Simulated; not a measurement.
# ZrIr: biaxial against axial strain

This session takes ZrIr and sets out to map the energy over biaxial and axial strain.

Program: an electronic-structure code. Level of theory: DFT LDA, scalar-relativistic, plane waves, PAW. These are calculated values, not measurements.

### Step 1. The starting structure

Symmetry: Pm-3m, No. 221, cubic system. The conventional cell has a = 3.318 Å, b = 3.318 Å, c = 3.318 Å, α = 90.00°, β = 90.00°, γ = 90.00°. Around Zr (site symmetry m-3m) lie 8 Ir at 2.87 Å. Ir (site symmetry m-3m) has 8 Zr at 2.87 Å as nearest neighbours.

As a file:

```
CELL_PARAMETERS angstrom
3.31800 0.00000 0.00000
0.00000 3.31800 0.00000
0.00000 0.00000 3.31800
ATOMIC_POSITIONS crystal
Zr 0.50000 0.50000 0.50000
Ir 0.00000 0.00000 0.00000
```

The structure comes from the Crystallography Open Database.

### Step 2. Quick check of gap, pressure and forces

Contents of input.yaml:

```yaml
crystal:
  lattice:
    - [3.318, 0.0, 0.0]
    - [0.0, 3.318, 0.0]
    - [0.0, 0.0, 3.318]
  atoms:
    - { symbol: Zr, position: [0.5, 0.5, 0.5] }
    - { symbol: Ir, position: [0.0, 0.0, 0.0] }
basis:
  ecutwfc: 420
kpoints:
  mp_grid: { grid: [6, 6, 6] }
hamiltonian:
  xc: lda
scf:
  occupations: { method: gaussian, width: 0.1 }
output:
  forces: true
  stress: true
  eigenvalues: true
```

Log (excerpt; [...] marks lines left out):

```text
[...]
SCF converged after 6 iterations
Free energy (F): -15742.335904 eV
[...]
E sigma→0 (E₀):  -15742.331020 eV
Entropy (-TS):   -0.009768 eV (-4.884 meV/atom)
Fermi energy:    18.473971 eV
[...]
--- Forces (eV/Å), atoms counted from 1 ---
  atom   1  Zr     0.00000000     0.00000000    -0.00000000
  atom   2  Ir    -0.00000000    -0.00000000    -0.00000000
[...]
--- Stress (GPa, compression-positive) ---
      -11.705780       0.000000       0.000000
        0.000000     -11.705780       0.000000
        0.000000       0.000000     -11.705780
  P = ⅓ Tr σ = -11.7058 GPa (-117.058 kbar)
--- Band table (eV; the first three rows and the last of 20) ---
  k-point 0: bands = ["-73.4389", "-30.5570", "-30.2327", "-30.2327", "-30.2327", "-8.4483", "-8.4483", "-8.4483", "10.6111", "13.4627", "13.4627", "16.4055", "16.4055", "16.4055", "20.0264", "20.0264", "22.9314", "22.9314", "22.9314"]
[...]
```

Wall time 0.48 s (1 thread of an x86-64 CPU, shared host); peak memory 0.33 GiB.

The cell is taken as given, not relaxed at this level.

### Step 3. Zero of the scan

Edit input.yaml of step 2 so:

```diff
@@ -11,3 +11,3 @@
 kpoints:
-  mp_grid: { grid: [6, 6, 6] }
+  mp_grid: { grid: [14, 14, 14] }
 hamiltonian:
@@ -15,3 +15,3 @@
 scf:
-  occupations: { method: gaussian, width: 0.1 }
+  occupations: { method: gaussian, width: 0.15 }
 output:
```

Log (excerpt; [...] marks lines left out):

```text
Warning: RAYON_NUM_THREADS=1 ignored (pool sized by the plan → 1); use --threads N
[...]
Pseudopotentials: kind: paw
Pseudopotential: Zr, paw, valence charge 12, recommended cutoff 420 eV (normal), Zr.paw
Pseudopotential: Ir, paw, valence charge 17, recommended cutoff 420 eV (normal), Ir.paw
Functional definition: SPW92
[...]
Crystal: 2 atoms, lattice volume = 36.528 Å³
Basis set: ecut = 420 eV, 739 PW (Γ)
Bands: 19, of which v1, the nominal top of the filled ones, is band 15 counted from 1 (14 counted from 0)
Symmetry: 48 space group operations
Space group: Pm-3m (ITA 221), of the structure as read, at distance tolerance 3.3e-5 Å
k-points: 120 of 2744
[...]
SCF iter   1: F=—  HF=-15742.322825 eV  |F-HF|=—  |Δ(HF+E_count)|=         —  Δρ=7.44e-3  dr2=9.70e-3  ethr=1.77e-3  ⟨swp⟩=4.2  Hψ=8977  notcnv=0
[...]
SCF iter   6: F=-15742.322328 eV  HF=-15742.322328 eV  |F-HF|=5.78e-10  |Δ(HF+E_count)|=   1.29e-8  Δρ=1.92e-6  dr2=1.02e-9  ethr=1.88e-10  ⟨swp⟩=2.7  Hψ=7987  notcnv=0
[...]
SCF converged after 6 iterations
Free energy (F): -15742.322328 eV
[...]
E sigma→0 (E₀):  -15742.309581 eV
Entropy (-TS):   -0.025495 eV (-12.748 meV/atom)
Fermi energy:    18.714023 eV
[...]
--- Forces (eV/Å), atoms counted from 1 ---
  atom   1  Zr     0.00000000     0.00000000     0.00000000
  atom   2  Ir    -0.00000000    -0.00000000     0.00000000
[...]
--- Stress (GPa, compression-positive) ---
      -12.309370       0.000000       0.000000
        0.000000     -12.309370       0.000000
       -0.000000       0.000000     -12.309370
  P = ⅓ Tr σ = -12.3094 GPa (-123.094 kbar)
--- Band table (eV; the first three rows and the last of 120) ---
  k-point 0: bands = ["-73.4732", "-30.4923", "-30.2663", "-30.2663", "-30.2663", "-8.3880", "-8.3880", "-8.3880", "10.6056", "13.4506", "13.4506", "16.3882", "16.3882", "16.3882", "20.0413", "20.0413", "22.9651", "22.9651", "22.9651"]
[...]
```

Run time: 1.4 s. Hardware: 1 thread of an x86-64 CPU, shared host; peak memory 0.4 GiB.

Reference values: F = -15742.3223 eV; pressure -12.31 GPa; largest force 0.000 eV/Å; gap on the mesh none (metal).

### Step 4. Next: biaxial against axial strain

The cell is strained by p along both x and y and by q along z, with fractional coordinates fixed.

### Step 5. At p = -0.030, q = -0.030

Edit input.yaml of step 3 so:

```diff
@@ -2,5 +2,5 @@
   lattice:
-    - [3.318, 0.0, 0.0]
-    - [0.0, 3.318, 0.0]
-    - [0.0, 0.0, 3.318]
+    - [3.21846, 0.0, 0.0]
+    - [0.0, 3.21846, 0.0]
+    - [0.0, 0.0, 3.21846]
   atoms:
```

Log (excerpt; [...] marks lines left out):

```text
Warning: RAYON_NUM_THREADS=1 ignored (pool sized by the plan → 1); use --threads N
[...]
Pseudopotentials: kind: paw
Pseudopotential: Zr, paw, valence charge 12, recommended cutoff 420 eV (normal), Zr.paw
Pseudopotential: Ir, paw, valence charge 17, recommended cutoff 420 eV (normal), Ir.paw
Functional definition: SPW92
[...]
Crystal: 2 atoms, lattice volume = 33.338 Å³
Basis set: ecut = 420 eV, 619 PW (Γ)
Bands: 19, of which v1, the nominal top of the filled ones, is band 15 counted from 1 (14 counted from 0)
Symmetry: 48 space group operations
Space group: Pm-3m (ITA 221), of the structure as read, at distance tolerance 3.2e-5 Å
k-points: 120 of 2744
[...]
SCF iter   1: F=—  HF=-15742.400041 eV  |F-HF|=—  |Δ(HF+E_count)|=         —  Δρ=7.19e-3  dr2=8.74e-3  ethr=1.77e-3  ⟨swp⟩=4.2  Hψ=8961  notcnv=0
[...]
SCF iter   6: F=-15742.399731 eV  HF=-15742.399731 eV  |F-HF|=9.59e-10  |Δ(HF+E_count)|=   7.73e-9  Δρ=2.25e-6  dr2=1.31e-9  ethr=1.28e-10  ⟨swp⟩=2.9  Hψ=8040  notcnv=0
[...]
SCF converged after 6 iterations
Free energy (F): -15742.399731 eV
[...]
E sigma→0 (E₀):  -15742.388401 eV
Entropy (-TS):   -0.022659 eV (-11.329 meV/atom)
Fermi energy:    20.893049 eV
[...]
--- Forces (eV/Å), atoms counted from 1 ---
  atom   1  Zr     0.00000000    -0.00000000     0.00000000
  atom   2  Ir    -0.00000000    -0.00000000     0.00000000
[...]
--- Stress (GPa, compression-positive) ---
        6.023727       0.000000       0.000000
        0.000000       6.023727       0.000000
        0.000000       0.000000       6.023727
  P = ⅓ Tr σ = 6.0237 GPa (60.237 kbar)
--- Band table (eV; the first three rows and the last of 120) ---
  k-point 0: bands = ["-71.5140", "-28.3321", "-28.3321", "-28.3321", "-28.1319", "-6.0178", "-6.0178", "-6.0178", "12.2908", "14.8816", "14.8816", "18.2502", "18.2502", "18.2502", "22.3162", "22.3162", "25.6410", "25.6410", "25.6410"]
[...]
```

Run time: 1.3 s. Hardware: 1 thread of an x86-64 CPU, shared host; peak memory 0.4 GiB.

### Step 6. p = -0.030, q = 0.000

Edit input.yaml of step 5 so:

```diff
@@ -4,3 +4,3 @@
     - [0.0, 3.21846, 0.0]
-    - [0.0, 0.0, 3.21846]
+    - [0.0, 0.0, 3.318]
   atoms:
```

Log (excerpt; [...] marks lines left out):

```text
[...]
SCF converged after 6 iterations
Free energy (F): -15742.420259 eV
[...]
E sigma→0 (E₀):  -15742.410494 eV
Entropy (-TS):   -0.019531 eV (-9.766 meV/atom)
Fermi energy:    20.140591 eV
[...]
--- Forces (eV/Å), atoms counted from 1 ---
  atom   1  Zr     0.00000000     0.00000000     0.00000000
  atom   2  Ir    -0.00000000     0.00000000     0.00000000
[...]
--- Stress (GPa, compression-positive) ---
       -1.520024       0.000000       0.000000
        0.000000      -1.520024       0.000000
        0.000000       0.000000       0.034157
  P = ⅓ Tr σ = -1.0020 GPa (-10.020 kbar)
--- Band table (eV; the first three rows and the last of 288) ---
  k-point 0: bands = ["-72.1910", "-29.0060", "-29.0060", "-28.9853", "-28.9364", "-6.8645", "-6.8056", "-6.8056", "11.7053", "14.3807", "14.4042", "17.5409", "17.5409", "17.7682", "21.3184", "21.7350", "24.7096", "24.7375", "24.7375"]
[...]
```

Wall time 3.6 s (1 thread of an x86-64 CPU, shared host); peak memory 0.48 GiB.

### Step 7. p = -0.030, q = 0.030

Edit input.yaml of step 6 so:

```diff
@@ -4,3 +4,3 @@
     - [0.0, 3.21846, 0.0]
-    - [0.0, 0.0, 3.318]
+    - [0.0, 0.0, 3.41754]
   atoms:
```

Log (excerpt; [...] marks lines left out):

```text
[...]
SCF converged after 6 iterations
Free energy (F): -15742.396412 eV
[...]
E sigma→0 (E₀):  -15742.385766 eV
Entropy (-TS):   -0.021292 eV (-10.646 meV/atom)
Fermi energy:    19.435301 eV
[...]
--- Forces (eV/Å), atoms counted from 1 ---
  atom   1  Zr     0.00000000    -0.00000000    -0.00000000
  atom   2  Ir    -0.00000000     0.00000000     0.00000000
[...]
--- Stress (GPa, compression-positive) ---
       -7.124868      -0.000000       0.000000
       -0.000000      -7.124868      -0.000000
        0.000000      -0.000000      -7.288580
  P = ⅓ Tr σ = -7.1794 GPa (-71.794 kbar)
--- Band table (eV; the first three rows and the last of 288) ---
  k-point 0: bands = ["-72.8504", "-29.6925", "-29.6522", "-29.6522", "-29.6371", "-7.6476", "-7.5470", "-7.5470", "11.1563", "13.8908", "13.9548", "16.8770", "16.8770", "17.3049", "20.3822", "21.1339", "23.8434", "23.8916", "23.8916"]
[...]
```

Wall time 2.7 s (1 thread of an x86-64 CPU, shared host); peak memory 0.47 GiB.

### Step 8. At p = 0.000, q = -0.030

Edit input.yaml of step 7 so:

```diff
@@ -2,5 +2,5 @@
   lattice:
-    - [3.21846, 0.0, 0.0]
-    - [0.0, 3.21846, 0.0]
-    - [0.0, 0.0, 3.41754]
+    - [3.318, 0.0, 0.0]
+    - [0.0, 3.318, 0.0]
+    - [0.0, 0.0, 3.21846]
   atoms:
```

Log (excerpt; [...] marks lines left out):

```text
[...]
SCF converged after 6 iterations
Free energy (F): -15742.392664 eV
[...]
E sigma→0 (E₀):  -15742.381460 eV
Entropy (-TS):   -0.022409 eV (-11.205 meV/atom)
Fermi energy:    19.404963 eV
[...]
--- Forces (eV/Å), atoms counted from 1 ---
  atom   1  Zr     0.00000000     0.00000000     0.00000000
  atom   2  Ir    -0.00000000    -0.00000000     0.00000000
[...]
--- Stress (GPa, compression-positive) ---
       -6.575879       0.000000       0.000000
        0.000000      -6.575879       0.000000
        0.000000       0.000000      -7.951607
  P = ⅓ Tr σ = -7.0345 GPa (-70.345 kbar)
--- Band table (eV; the first three rows and the last of 288) ---
  k-point 0: bands = ["-72.8425", "-29.7248", "-29.6569", "-29.6351", "-29.6351", "-7.6359", "-7.6359", "-7.5785", "11.1443", "13.9059", "13.9252", "16.8427", "17.0736", "17.0736", "20.5594", "20.9783", "23.8270", "23.8270", "23.8532"]
[...]
```

Run time: 2.6 s. Hardware: 1 thread of an x86-64 CPU, shared host; peak memory 0.48 GiB.

### Step 9. p = 0.000, q = 0.030

Edit input.yaml of step 8 so:

```diff
@@ -4,3 +4,3 @@
     - [0.0, 3.318, 0.0]
-    - [0.0, 0.0, 3.21846]
+    - [0.0, 0.0, 3.41754]
   atoms:
```

Log (excerpt; [...] marks lines left out):

```text
[...]
SCF converged after 6 iterations
Free energy (F): -15742.224685 eV
[...]
E sigma→0 (E₀):  -15742.213709 eV
Entropy (-TS):   -0.021951 eV (-10.976 meV/atom)
Fermi energy:    18.049071 eV
[...]
--- Forces (eV/Å), atoms counted from 1 ---
  atom   1  Zr     0.00000000     0.00000000     0.00000000
  atom   2  Ir    -0.00000000    -0.00000000     0.00000000
[...]
--- Stress (GPa, compression-positive) ---
      -17.099192       0.000000       0.000000
        0.000000     -17.099192       0.000000
        0.000000       0.000000     -16.545890
  P = ⅓ Tr σ = -16.9148 GPa (-169.148 kbar)
--- Band table (eV; the first three rows and the last of 288) ---
  k-point 0: bands = ["-74.0811", "-31.2232", "-30.8733", "-30.8733", "-30.8526", "-9.1478", "-9.1035", "-9.1035", "10.0999", "12.9960", "13.0155", "15.7538", "15.7538", "15.9472", "19.1550", "19.5082", "22.1343", "22.1548", "22.1548"]
[...]
```

Run time: 2.7 s. Hardware: 1 thread of an x86-64 CPU, shared host; peak memory 0.48 GiB.

### Step 10. Point p = 0.030, q = -0.030

Edit input.yaml of step 9 so:

```diff
@@ -2,5 +2,5 @@
   lattice:
-    - [3.318, 0.0, 0.0]
-    - [0.0, 3.318, 0.0]
-    - [0.0, 0.0, 3.41754]
+    - [3.41754, 0.0, 0.0]
+    - [0.0, 3.41754, 0.0]
+    - [0.0, 0.0, 3.21846]
   atoms:
```

Log (excerpt; [...] marks lines left out):

```text
[...]
SCF converged after 6 iterations
Free energy (F): -15742.235785 eV
[...]
E sigma→0 (E₀):  -15742.224815 eV
Entropy (-TS):   -0.021940 eV (-10.970 meV/atom)
Fermi energy:    18.038848 eV
[...]
--- Forces (eV/Å), atoms counted from 1 ---
  atom   1  Zr     0.00000000     0.00000000     0.00000000
  atom   2  Ir     0.00000000     0.00000000     0.00000000
[...]
--- Stress (GPa, compression-positive) ---
      -16.199889       0.000000       0.000000
        0.000000     -16.199889       0.000000
        0.000000       0.000000     -18.585344
  P = ⅓ Tr σ = -16.9950 GPa (-169.950 kbar)
--- Band table (eV; the first three rows and the last of 288) ---
  k-point 0: bands = ["-74.0926", "-31.1970", "-30.9096", "-30.8570", "-30.8570", "-9.1194", "-9.1194", "-9.0242", "10.1106", "12.9993", "13.0175", "15.5555", "15.9789", "15.9789", "18.9340", "19.7091", "22.1714", "22.1714", "22.2126"]
[...]
```

It took 2.8 s on 1 thread of an x86-64 CPU, shared host; peak memory 0.48 GiB.

### Step 11. p = 0.030, q = 0.000

Edit input.yaml of step 10 so:

```diff
@@ -4,3 +4,3 @@
     - [0.0, 3.41754, 0.0]
-    - [0.0, 0.0, 3.21846]
+    - [0.0, 0.0, 3.318]
   atoms:
```

Log (excerpt; [...] marks lines left out):

```text
[...]
SCF converged after 6 iterations
Free energy (F): -15742.092128 eV
[...]
E sigma→0 (E₀):  -15742.080582 eV
Entropy (-TS):   -0.023093 eV (-11.547 meV/atom)
Fermi energy:    17.390729 eV
[...]
--- Forces (eV/Å), atoms counted from 1 ---
  atom   1  Zr    -0.00000000     0.00000000     0.00000000
  atom   2  Ir     0.00000000     0.00000000     0.00000000
[...]
--- Stress (GPa, compression-positive) ---
      -20.528449       0.000000       0.000000
        0.000000     -20.528449       0.000000
        0.000000       0.000000     -21.271303
  P = ⅓ Tr σ = -20.7761 GPa (-207.761 kbar)
--- Band table (eV; the first three rows and the last of 288) ---
  k-point 0: bands = ["-74.6632", "-31.9415", "-31.4593", "-31.4337", "-31.4337", "-9.8501", "-9.8501", "-9.8084", "9.6142", "12.5679", "12.5787", "15.1324", "15.3270", "15.3270", "18.4704", "18.8291", "21.3413", "21.3413", "21.3613"]
[...]
```

Run time: 3 s. Hardware: 1 thread of an x86-64 CPU, shared host; peak memory 0.49 GiB.

### Step 12. p = 0.030, q = 0.030

Edit input.yaml of step 11 so:

```diff
@@ -4,3 +4,3 @@
     - [0.0, 3.41754, 0.0]
-    - [0.0, 0.0, 3.318]
+    - [0.0, 0.0, 3.41754]
   atoms:
```

Log (excerpt; [...] marks lines left out):

```text
Warning: RAYON_NUM_THREADS=1 ignored (pool sized by the plan → 1); use --threads N
[...]
Pseudopotentials: kind: paw
Pseudopotential: Zr, paw, valence charge 12, recommended cutoff 420 eV (normal), Zr.paw
Pseudopotential: Ir, paw, valence charge 17, recommended cutoff 420 eV (normal), Ir.paw
Functional definition: SPW92
[...]
Crystal: 2 atoms, lattice volume = 39.915 Å³
Basis set: ecut = 420 eV, 751 PW (Γ)
Bands: 19, of which v1, the nominal top of the filled ones, is band 15 counted from 1 (14 counted from 0)
Symmetry: 48 space group operations
Space group: Pm-3m (ITA 221), of the structure as read, at distance tolerance 3.4e-5 Å
k-points: 120 of 2744
[...]
SCF iter   1: F=—  HF=-15741.928396 eV  |F-HF|=—  |Δ(HF+E_count)|=         —  Δρ=8.18e-3  dr2=1.37e-2  ethr=1.77e-3  ⟨swp⟩=4.2  Hψ=8928  notcnv=0
[...]
SCF iter   6: F=-15741.927104 eV  HF=-15741.927104 eV  |F-HF|=3.60e-10  |Δ(HF+E_count)|=   3.09e-8  Δρ=1.59e-6  dr2=6.76e-10  ethr=3.42e-10  ⟨swp⟩=2.8  Hψ=8748  notcnv=0
[...]
SCF converged after 6 iterations
Free energy (F): -15741.927104 eV
[...]
E sigma→0 (E₀):  -15741.913830 eV
Entropy (-TS):   -0.026550 eV (-13.275 meV/atom)
Fermi energy:    16.769503 eV
[...]
--- Forces (eV/Å), atoms counted from 1 ---
  atom   1  Zr     0.00000000     0.00000000     0.00000000
  atom   2  Ir    -0.00000000     0.00000000     0.00000000
[...]
--- Stress (GPa, compression-positive) ---
      -24.042771      -0.000000       0.000000
        0.000000     -24.042771       0.000000
        0.000000       0.000000     -24.042771
  P = ⅓ Tr σ = -24.0428 GPa (-240.428 kbar)
--- Band table (eV; the first three rows and the last of 120) ---
  k-point 0: bands = ["-75.2246", "-32.6416", "-31.9988", "-31.9988", "-31.9988", "-10.5367", "-10.5367", "-10.5367", "9.1469", "12.1525", "12.1525", "14.7177", "14.7177", "14.7177", "17.9949", "17.9949", "20.5671", "20.5671", "20.5671"]
[...]
```

It took 1.4 s on 1 thread of an x86-64 CPU, shared host; peak memory 0.4 GiB.

### Step 13. Point p = -0.030, q = -0.015

Edit input.yaml of step 12 so:

```diff
@@ -2,5 +2,5 @@
   lattice:
-    - [3.41754, 0.0, 0.0]
-    - [0.0, 3.41754, 0.0]
-    - [0.0, 0.0, 3.41754]
+    - [3.21846, 0.0, 0.0]
+    - [0.0, 3.21846, 0.0]
+    - [0.0, 0.0, 3.26823]
   atoms:
```

Log (excerpt; [...] marks lines left out):

```text
Warning: RAYON_NUM_THREADS=1 ignored (pool sized by the plan → 1); use --threads N
[...]
Pseudopotentials: kind: paw
Pseudopotential: Zr, paw, valence charge 12, recommended cutoff 420 eV (normal), Zr.paw
Pseudopotential: Ir, paw, valence charge 17, recommended cutoff 420 eV (normal), Ir.paw
Functional definition: SPW92
[...]
Crystal: 2 atoms, lattice volume = 33.854 Å³
Basis set: ecut = 420 eV, 683 PW (Γ)
Bands: 19, of which v1, the nominal top of the filled ones, is band 15 counted from 1 (14 counted from 0)
Symmetry: 16 space group operations
Space group: P4/mmm (ITA 123), of the structure as read, at distance tolerance 3.2e-5 Å
k-points: 288 of 2744
[...]
SCF iter   1: F=—  HF=-15742.415158 eV  |F-HF|=—  |Δ(HF+E_count)|=         —  Δρ=7.28e-3  dr2=9.41e-3  ethr=1.77e-3  ⟨swp⟩=4.2  Hψ=21520  notcnv=0
[...]
SCF converged after 6 iterations
Free energy (F): -15742.414718 eV
[...]
E sigma→0 (E₀):  -15742.403784 eV
Entropy (-TS):   -0.021869 eV (-10.934 meV/atom)
Fermi energy:    20.510754 eV
[...]
--- Forces (eV/Å), atoms counted from 1 ---
  atom   1  Zr     0.00000000    -0.00000000     0.00000000
  atom   2  Ir     0.00000000    -0.00000000     0.00000000
[...]
--- Stress (GPa, compression-positive) ---
        1.965419       0.000000       0.000000
        0.000000       1.965419       0.000000
        0.000000       0.000000       3.281443
  P = ⅓ Tr σ = 2.4041 GPa (24.041 kbar)
--- Band table (eV; the first three rows and the last of 288) ---
  k-point 0: bands = ["-71.8554", "-28.6732", "-28.6732", "-28.6596", "-28.5394", "-6.4484", "-6.4169", "-6.4169", "11.9933", "14.6294", "14.6390", "17.8892", "17.8892", "18.0065", "21.8095", "22.0283", "25.1671", "25.1822", "25.1822"]
[...]
```

Run time: 3.7 s. Hardware: 1 thread of an x86-64 CPU, shared host; peak memory 0.47 GiB.

### Step 14. Point p = -0.030, q = 0.015

Edit input.yaml of step 13 so:

```diff
@@ -4,3 +4,3 @@
     - [0.0, 3.21846, 0.0]
-    - [0.0, 0.0, 3.26823]
+    - [0.0, 0.0, 3.36777]
   atoms:
```

Log (excerpt; [...] marks lines left out):

```text
Warning: RAYON_NUM_THREADS=1 ignored (pool sized by the plan → 1); use --threads N
[...]
Pseudopotentials: kind: paw
Pseudopotential: Zr, paw, valence charge 12, recommended cutoff 420 eV (normal), Zr.paw
Pseudopotential: Ir, paw, valence charge 17, recommended cutoff 420 eV (normal), Ir.paw
Functional definition: SPW92
[...]
Crystal: 2 atoms, lattice volume = 34.885 Å³
Basis set: ecut = 420 eV, 699 PW (Γ)
Bands: 19, of which v1, the nominal top of the filled ones, is band 15 counted from 1 (14 counted from 0)
Symmetry: 16 space group operations
Space group: P4/mmm (ITA 123), of the structure as read, at distance tolerance 3.3e-5 Å
k-points: 288 of 2744
[...]
SCF iter   1: F=—  HF=-15742.414805 eV  |F-HF|=—  |Δ(HF+E_count)|=         —  Δρ=7.18e-3  dr2=9.05e-3  ethr=1.77e-3  ⟨swp⟩=4.1  Hψ=21504  notcnv=0
[...]
SCF iter   6: F=-15742.414318 eV  HF=-15742.414318 eV  |F-HF|=1.83e-9  |Δ(HF+E_count)|=   9.32e-9  Δρ=3.56e-6  dr2=3.34e-9  ethr=2.14e-10  ⟨swp⟩=2.7  Hψ=19626  notcnv=0
[...]
SCF converged after 6 iterations
Free energy (F): -15742.414318 eV
[...]
E sigma→0 (E₀):  -15742.404699 eV
Entropy (-TS):   -0.019239 eV (-9.619 meV/atom)
Fermi energy:    19.784751 eV
[...]
--- Forces (eV/Å), atoms counted from 1 ---
  atom   1  Zr     0.00000000    -0.00000000     0.00000000
  atom   2  Ir    -0.00000000    -0.00000000     0.00000000
[...]
--- Stress (GPa, compression-positive) ---
       -4.430643       0.000000       0.000000
        0.000000      -4.430643       0.000000
        0.000000       0.000000      -3.750225
  P = ⅓ Tr σ = -4.2038 GPa (-42.038 kbar)
--- Band table (eV; the first three rows and the last of 288) ---
  k-point 0: bands = ["-72.5232", "-29.3319", "-29.3319", "-29.3203", "-29.3134", "-7.2635", "-7.1819", "-7.1819", "11.4264", "14.1334", "14.1771", "17.2030", "17.2030", "17.5352", "20.8432", "21.4364", "24.2687", "24.3078", "24.3078"]
[...]
```

It took 2.7 s on 1 thread of an x86-64 CPU, shared host; peak memory 0.48 GiB.

### Step 15. Point p = -0.015, q = -0.030

Edit input.yaml of step 14 so:

```diff
@@ -2,5 +2,5 @@
   lattice:
-    - [3.21846, 0.0, 0.0]
-    - [0.0, 3.21846, 0.0]
-    - [0.0, 0.0, 3.36777]
+    - [3.26823, 0.0, 0.0]
+    - [0.0, 3.26823, 0.0]
+    - [0.0, 0.0, 3.21846]
   atoms:
```

Log (excerpt; [...] marks lines left out):

```text
[...]
SCF converged after 6 iterations
Free energy (F): -15742.416803 eV
[...]
E sigma→0 (E₀):  -15742.405367 eV
Entropy (-TS):   -0.022872 eV (-11.436 meV/atom)
Fermi energy:    20.135629 eV
[...]
--- Forces (eV/Å), atoms counted from 1 ---
  atom   1  Zr     0.00000000     0.00000000     0.00000000
  atom   2  Ir     0.00000000    -0.00000000     0.00000000
[...]
--- Stress (GPa, compression-positive) ---
       -0.620144       0.000000       0.000000
        0.000000      -0.620144       0.000000
        0.000000       0.000000      -1.646156
  P = ⅓ Tr σ = -0.9621 GPa (-9.621 kbar)
--- Band table (eV; the first three rows and the last of 288) ---
  k-point 0: bands = ["-72.1908", "-29.0076", "-28.9958", "-28.9958", "-28.9421", "-6.8427", "-6.8427", "-6.8115", "11.7022", "14.3847", "14.3951", "17.5301", "17.6493", "17.6493", "21.4205", "21.6390", "24.7139", "24.7139", "24.7284"]
[...]
```

Run time: 2.7 s. Hardware: 1 thread of an x86-64 CPU, shared host; peak memory 0.48 GiB.

(Continued in part 2 of 2.)

Hardware used for the timed runs behind this: one thread of Intel Xeon Platinum 8259CL (Skylake/Cascade Lake), where recorded. Some machines were shared, and the program was a development build.
